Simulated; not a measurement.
# C₂H₉FSi₂: single points with varied inputs, part 2 of 2

Gaussian basis; the settings change from run to run. Earlier steps stand in the parts before.

## (8) B97M-V/def2-mTZVPP

This run has a grid of angular degree 11.

in.yaml

```yaml
crystal:
  periodic: [false, false, false]
  atoms:
    - {symbol: C, position_ang: [-1.456425, 1.652832, 0.711828]}
    - {symbol: C, position_ang: [-0.157363, 0.854729, 0.620561]}
    - {symbol: Si, position_ang: [-0.254098, -0.606048, -0.536010]}
    - {symbol: F, position_ang: [-0.644260, -0.075597, -2.007532]}
    - {symbol: Si, position_ang: [1.773717, -1.777901, -0.678272]}
    - {symbol: H, position_ang: [-1.358079, 2.496573, 1.399169]}
    - {symbol: H, position_ang: [-2.281335, 1.030774, 1.068173]}
    - {symbol: H, position_ang: [-1.745115, 2.052310, -0.262825]}
    - {symbol: H, position_ang: [0.669143, 1.497981, 0.298979]}
    - {symbol: H, position_ang: [0.129037, 0.467596, 1.606372]}
    - {symbol: H, position_ang: [-1.355022, -1.516370, -0.109774]}
    - {symbol: H, position_ang: [2.126244, -2.301744, 0.671008]}
    - {symbol: H, position_ang: [2.869572, -0.879367, -1.133474]}
    - {symbol: H, position_ang: [1.670882, -2.924867, -1.619404]}
basis:
  gaussian: {orbitals: def2-mTZVPP, final_grid: {core_spheres: 5, valence_spheres: 4, degree: 11}}
hamiltonian: {xc: {name: B97M-V}}
output: {forces: true}
```

Command:

```bash
$ dft run in.yaml --threads 4 --pin off --events-out ev --progress --plain --max-ram 10444MiB
```

Output:

```text
Functional definition: B97M-V
  name "B97M-V"
  cite "Mardirossian & Head-Gordon, J. Chem. Phys. 142, 074111 (2015) doi:10.1063/1.4907719"
  cite "Becke, J. Chem. Phys. 107, 8554 (1997) doi:10.1063/1.475007"
  cite "Vydrov & Van Voorhis, J. Chem. Phys. 133, 244103 (2010) doi:10.1063/1.3521275"
  # Of w^i u^j: cxij and so on, Table III.
  parameter cx00 = 1.000
  parameter cx01 = 1.308
  parameter cx02 = 1.901
  parameter cx10 = 0.416
  parameter cx11 = 3.070
  parameter css00 = 1.000
  parameter css02 = -1.855
  parameter css10 = -5.668
  parameter css32 = -20.497
  parameter css42 = -20.364
  parameter cos00 = 1.000
  parameter cos01 = 1.573
  parameter cos03 = -6.298
  parameter cos10 = 2.535
  parameter cos32 = -6.427
  parameter b = 6.0
  parameter c = 0.01
  gx(w, u) = cx00 + cx01*u + cx02*u^2 + (cx10 + cx11*u)*w
  gss(w, u) = css00 + css02*u^2 + css10*w + (css32*w^3 + css42*w^4)*u^2
  gos(w, u) = cos00 + cos01*u + cos03*u^3 + cos10*w + cos32*w^3*u^2
  exchange = spin_sum(e_x_unif_s*gx(b97_w, b97_u_x))
  correlation = spin_sum(e_c_pw_mod_same_spin*gss(b97_w, b97_u_same))
      + integral(e_c_pw_mod_opposite_spin*gos(b97_w_opposite, b97_u_opposite)) + vv10(b, c)
1530 factors; their error is unknown
mean field evaluation 1: about -20683.2066 eV, gradient 6.3e1 eV
mean field evaluation 2: about -20671.0587 eV, gradient 9.5e1 eV
mean field evaluation 4: about -20691.9219 eV, gradient 5.1e0 eV
mean field evaluation 8: about -20691.9267 eV, gradient 1.2e0 eV
mean field evaluation 16: about -20691.8969 eV, gradient 4.6e-3 eV
mean field -20691.89691704 eV, -760.4131862297 hartree, gradient 3.0e-5 eV, S^2 0.000000; 0 other end points of the search recorded, 0 dependent functions left out
the calculation of the forces begins
reference -20691.89696729 eV, -760.4131880762 hartree; 29, 29 occupied and 132, 132 virtual orbitals, 1530 factors
Total energy: -20691.89696729 eV, -760.4131880762 hartree
Atom 0 at    -1.456425     1.652832     0.711828 Å, force    -0.201661    -0.037194     0.203598 eV/Å
Atom 1 at    -0.157363     0.854729     0.620561 Å, force     0.199864     0.228582    -0.047942 eV/Å
Atom 2 at    -0.254098    -0.606048    -0.536010 Å, force    -0.128652    -0.028725    -0.086858 eV/Å
Atom 3 at    -0.644260    -0.075597    -2.007532 Å, force     0.006675     0.140611    -0.054414 eV/Å
Atom 4 at     1.773717    -1.777901    -0.678272 Å, force    -0.027033    -0.162437     0.179218 eV/Å
Atom 5 at    -1.358079     2.496573     1.399169 Å, force     0.019838    -0.163172    -0.182453 eV/Å
Atom 6 at    -2.281335     1.030774     1.068173 Å, force     0.187484     0.128855    -0.184966 eV/Å
Atom 7 at    -1.745115     2.052310    -0.262825 Å, force    -0.058250    -0.039682     0.222472 eV/Å
Atom 8 at     0.669143     1.497981     0.298979 Å, force    -0.152466    -0.162500     0.087435 eV/Å
Atom 9 at     0.129037     0.467596     1.606372 Å, force     0.073365     0.071729    -0.138302 eV/Å
Atom 10 at    -1.355022    -1.516370    -0.109774 Å, force     0.094230    -0.028041    -0.006683 eV/Å
Atom 11 at     2.126244    -2.301744     0.671008 Å, force     0.038517     0.021284    -0.055847 eV/Å
Atom 12 at     2.869572    -0.879367    -1.133474 Å, force    -0.081444    -0.027393     0.019418 eV/Å
Atom 13 at     1.670882    -2.924867    -1.619404 Å, force     0.029531     0.058082     0.045324 eV/Å
Dipole moment:     0.034515     0.109583     0.329580 e Å
```

Run time: 3.9 s. Hardware: 4 threads of Intel Xeon Platinum 8175M at 2.50GHz, shared host.

Largest force 0.307 eV/Å, dipole 1.68 D.

## (9) r2SCAN50/def2-TZVPD

This run has atoms shaken by 0.15 Å, D3(BJ) with three-body dispersion, the search for lower states set to light.

in.yaml

```yaml
crystal:
  periodic: [false, false, false]
  atoms:
    - {symbol: C, position_ang: [-1.551405, 1.492726, 0.862820]}
    - {symbol: C, position_ang: [0.034904, 1.042223, 0.544364]}
    - {symbol: Si, position_ang: [-0.110037, -0.594551, -0.358563]}
    - {symbol: F, position_ang: [-0.516678, -0.227200, -1.988143]}
    - {symbol: Si, position_ang: [1.762691, -2.073375, -0.630570]}
    - {symbol: H, position_ang: [-1.552372, 2.380459, 1.573141]}
    - {symbol: H, position_ang: [-2.336784, 0.951137, 1.127675]}
    - {symbol: H, position_ang: [-1.691399, 2.032519, -0.128707]}
    - {symbol: H, position_ang: [0.523616, 1.717516, 0.196157]}
    - {symbol: H, position_ang: [-0.085587, 0.387519, 1.631950]}
    - {symbol: H, position_ang: [-1.239592, -1.387993, -0.194175]}
    - {symbol: H, position_ang: [1.967052, -2.638420, 0.869839]}
    - {symbol: H, position_ang: [2.694554, -0.911611, -1.256310]}
    - {symbol: H, position_ang: [1.320992, -2.766250, -1.777097]}
basis:
  gaussian: {orbitals: def2-TZVPD}
hamiltonian: {xc: {name: r2SCAN50}, dispersion: d3bjatm}
scf: {lower_state_search: light}
output: {forces: true}
```

Launched as before.

Output:

```text
Functional definition: r2SCAN50
  name "r2SCAN50"
  cite "Bursch, Neugebauer, Ehlert & Grimme, J. Chem. Phys. 156, 134105 (2022) doi:10.1063/5.0086040"
  cite "Furness, Kaplan, Ning, Perdew & Sun, J. Phys. Chem. Lett. 11, 8208 (2020) doi:10.1021/acs.jpclett.0c02405"
  cite "Furness, Kaplan, Ning, Perdew & Sun, J. Phys. Chem. Lett. 11, 9248 (2020) doi:10.1021/acs.jpclett.0c03077"
  parent r2scan
  parameter a = 0.5
  parameter k0 = 0.174
  parameter k1 = 0.065
  parameter a1 = 4.9479
  exchange = (1 - a)*r2scan_x(k0 = k0, k1 = k1, a1 = a1) + a*exact_x
  correlation = r2scan_c
1762 factors; their error is unknown
mean field evaluation 1: about -20682.0806 eV, gradient 5.0e1 eV
mean field evaluation 2: about -20682.7617 eV, gradient 4.9e1 eV
mean field evaluation 4: about -20687.3918 eV, gradient 2.2e0 eV
mean field evaluation 8: about -20687.4407 eV, gradient 5.1e-2 eV
mean field evaluation 16: about -20687.4407 eV, gradient 2.7e-5 eV
mean field -20687.44069496 eV, -760.2494230889 hartree, gradient 2.7e-5 eV, S^2 0.000000; 0 other end points of the search recorded, 0 dependent functions left out
the calculation of the forces begins
reference -20687.44070680 eV, -760.2494235241 hartree; 29, 29 occupied and 252, 252 virtual orbitals, 1762 factors
Total energy: -20687.55595389 eV, -760.2536587763 hartree
Atom 0 at    -1.551405     1.492726     0.862820 Å, force     5.297743     6.883501    -3.799197 eV/Å
Atom 1 at     0.034904     1.042223     0.544364 Å, force   -11.560402   -12.938118     7.860644 eV/Å
Atom 2 at    -0.110037    -0.594551    -0.358563 Å, force     1.252263     1.589228    -4.060634 eV/Å
Atom 3 at    -0.516678    -0.227200    -1.988143 Å, force     0.926384    -0.302246     2.068583 eV/Å
Atom 4 at     1.762691    -2.073375    -0.630570 Å, force     0.161053     3.494088     1.919798 eV/Å
Atom 5 at    -1.552372     2.380459     1.573141 Å, force     0.386539    -1.365436    -0.652881 eV/Å
Atom 6 at    -2.336784     0.951137     1.127675 Å, force    -2.564221    -3.371452     0.729012 eV/Å
Atom 7 at    -1.691399     2.032519    -0.128707 Å, force    -1.083665    -0.824326     1.351585 eV/Å
Atom 8 at     0.523616     1.717516     0.196157 Å, force     6.468612     8.016756    -2.770923 eV/Å
Atom 9 at    -0.085587     0.387519     1.631950 Å, force     2.701773     2.469156    -2.220130 eV/Å
Atom 10 at    -1.239592    -1.387993    -0.194175 Å, force    -1.686547    -0.804870     1.331823 eV/Å
Atom 11 at     1.967052    -2.638420     0.869839 Å, force     0.284811     0.276125    -2.197588 eV/Å
Atom 12 at     2.694554    -0.911611    -1.256310 Å, force    -0.405968    -1.707428     1.107226 eV/Å
Atom 13 at     1.320992    -2.766250    -1.777097 Å, force    -0.178375    -1.414979    -0.667319 eV/Å
Dipole moment:     0.140732    -0.070405     0.567868 e Å
```

Run time: 9.5 s. Hardware: 4 threads of Intel Xeon Platinum 8175M at 2.50GHz, shared host; peak memory 1.1 GiB.

Largest force 19.048 eV/Å, dipole 2.83 D.

## (10) r2SCAN50/aug-cc-pVDZ

Set apart from the defaults: atoms shaken by 0.08 Å.

in.yaml

```yaml
crystal:
  periodic: [false, false, false]
  atoms:
    - {symbol: C, position_ang: [-1.480928, 1.573277, 0.630550]}
    - {symbol: C, position_ang: [-0.104662, 0.799211, 0.591172]}
    - {symbol: Si, position_ang: [-0.249859, -0.601718, -0.593585]}
    - {symbol: F, position_ang: [-0.645620, -0.140145, -2.187568]}
    - {symbol: Si, position_ang: [1.885425, -1.613025, -0.683607]}
    - {symbol: H, position_ang: [-1.386646, 2.569608, 1.447247]}
    - {symbol: H, position_ang: [-2.208520, 1.116087, 0.971644]}
    - {symbol: H, position_ang: [-1.808380, 2.140046, -0.360840]}
    - {symbol: H, position_ang: [0.724304, 1.405070, 0.290363]}
    - {symbol: H, position_ang: [0.093963, 0.519048, 1.660805]}
    - {symbol: H, position_ang: [-1.393618, -1.445492, 0.056980]}
    - {symbol: H, position_ang: [2.187094, -2.187702, 0.680214]}
    - {symbol: H, position_ang: [2.805634, -0.650370, -1.197388]}
    - {symbol: H, position_ang: [1.729173, -2.848888, -1.728821]}
basis:
  gaussian: {orbitals: aug-cc-pVDZ}
hamiltonian: {xc: {name: r2SCAN50}}
```

Launched as before.

Output:

```text
Functional definition: r2SCAN50
  name "r2SCAN50"
  cite "Bursch, Neugebauer, Ehlert & Grimme, J. Chem. Phys. 156, 134105 (2022) doi:10.1063/5.0086040"
  cite "Furness, Kaplan, Ning, Perdew & Sun, J. Phys. Chem. Lett. 11, 8208 (2020) doi:10.1021/acs.jpclett.0c02405"
  cite "Furness, Kaplan, Ning, Perdew & Sun, J. Phys. Chem. Lett. 11, 9248 (2020) doi:10.1021/acs.jpclett.0c03077"
  parent r2scan
  parameter a = 0.5
  parameter k0 = 0.174
  parameter k1 = 0.065
  parameter a1 = 4.9479
  exchange = (1 - a)*r2scan_x(k0 = k0, k1 = k1, a1 = a1) + a*exact_x
  correlation = r2scan_c
2073 factors; their error is unknown
mean field evaluation 1: about -20681.2033 eV, gradient 5.2e1 eV
mean field evaluation 2: about -20682.0409 eV, gradient 4.9e1 eV
mean field evaluation 4: about -20687.4875 eV, gradient 2.2e0 eV
mean field evaluation 8: about -20687.8096 eV, gradient 4.9e-2 eV
mean field -20687.80961445 eV, -760.2629806300 hartree, gradient 4.8e-5 eV, S^2 0.000000; 0 other end points of the search recorded, 0 dependent functions left out
reference -20687.80963556 eV, -760.2629814058 hartree; 29, 29 occupied and 175, 175 virtual orbitals, 2073 factors
Total energy: -20687.80963556 eV, -760.2629814058 hartree
```

Run time: 6 s. Hardware: 4 threads of Intel Xeon Platinum 8175M at 2.50GHz, shared host; peak memory 0.56 GiB.

## (11) All runs side by side

```
               level  charge  multiplicity              geometry  functions  energy (eV)   time
    B3LYP/def2-TZVPP       0             1               relaxed        303   -20699.287  3.9 s
       SVWN5/cc-pVDZ       1             2                shaken        123   -20573.084  1.6 s
       PBE/def2-SVPD       0             3               relaxed        183   -20666.722   19 s
   HSE06/aug-pcseg-2       0             1                shaken        445   -20673.002   12 s
     wPBEh/def2-SVPD       0             1                shaken        183   -20675.269  4.5 s
 r2SCANh/aug-cc-pVTZ      -1             2  shaken, point charge        445   -20684.221  2 min
  B97M-V/def2-mTZVPP       0             1               relaxed        161   -20691.897  3.9 s
 r2SCAN50/def2-TZVPD       0             1                shaken        281   -20687.556  9.5 s
r2SCAN50/aug-cc-pVDZ       0             1                shaken        204   -20687.810    6 s
```

## (12) Results

The summary covers parts 1 to 2.

| quantity | value |
| --- | --- |
| runs | 9 |
| quickest | SVWN5/cc-pVDZ, 1.6 s |
| slowest | r2SCANh/aug-cc-pVTZ, 2 min |
| spread of total energies, same state and geometry | 7.4 eV |

In words: Run time spans a factor of 72, from SVWN5/cc-pVDZ to r2SCANh/aug-cc-pVTZ. The jobs differ in tasks and options as well as level. The totals spread over 7 eV; they can't be compared across methods or bases. At the PBE0-D4/def2-TZVP geometry and in the same state, the sound runs without point charges leave forces up to 0.31 eV/Å (B97M-V/def2-mTZVPP), against 19.0 eV/Å where the atoms were moved.
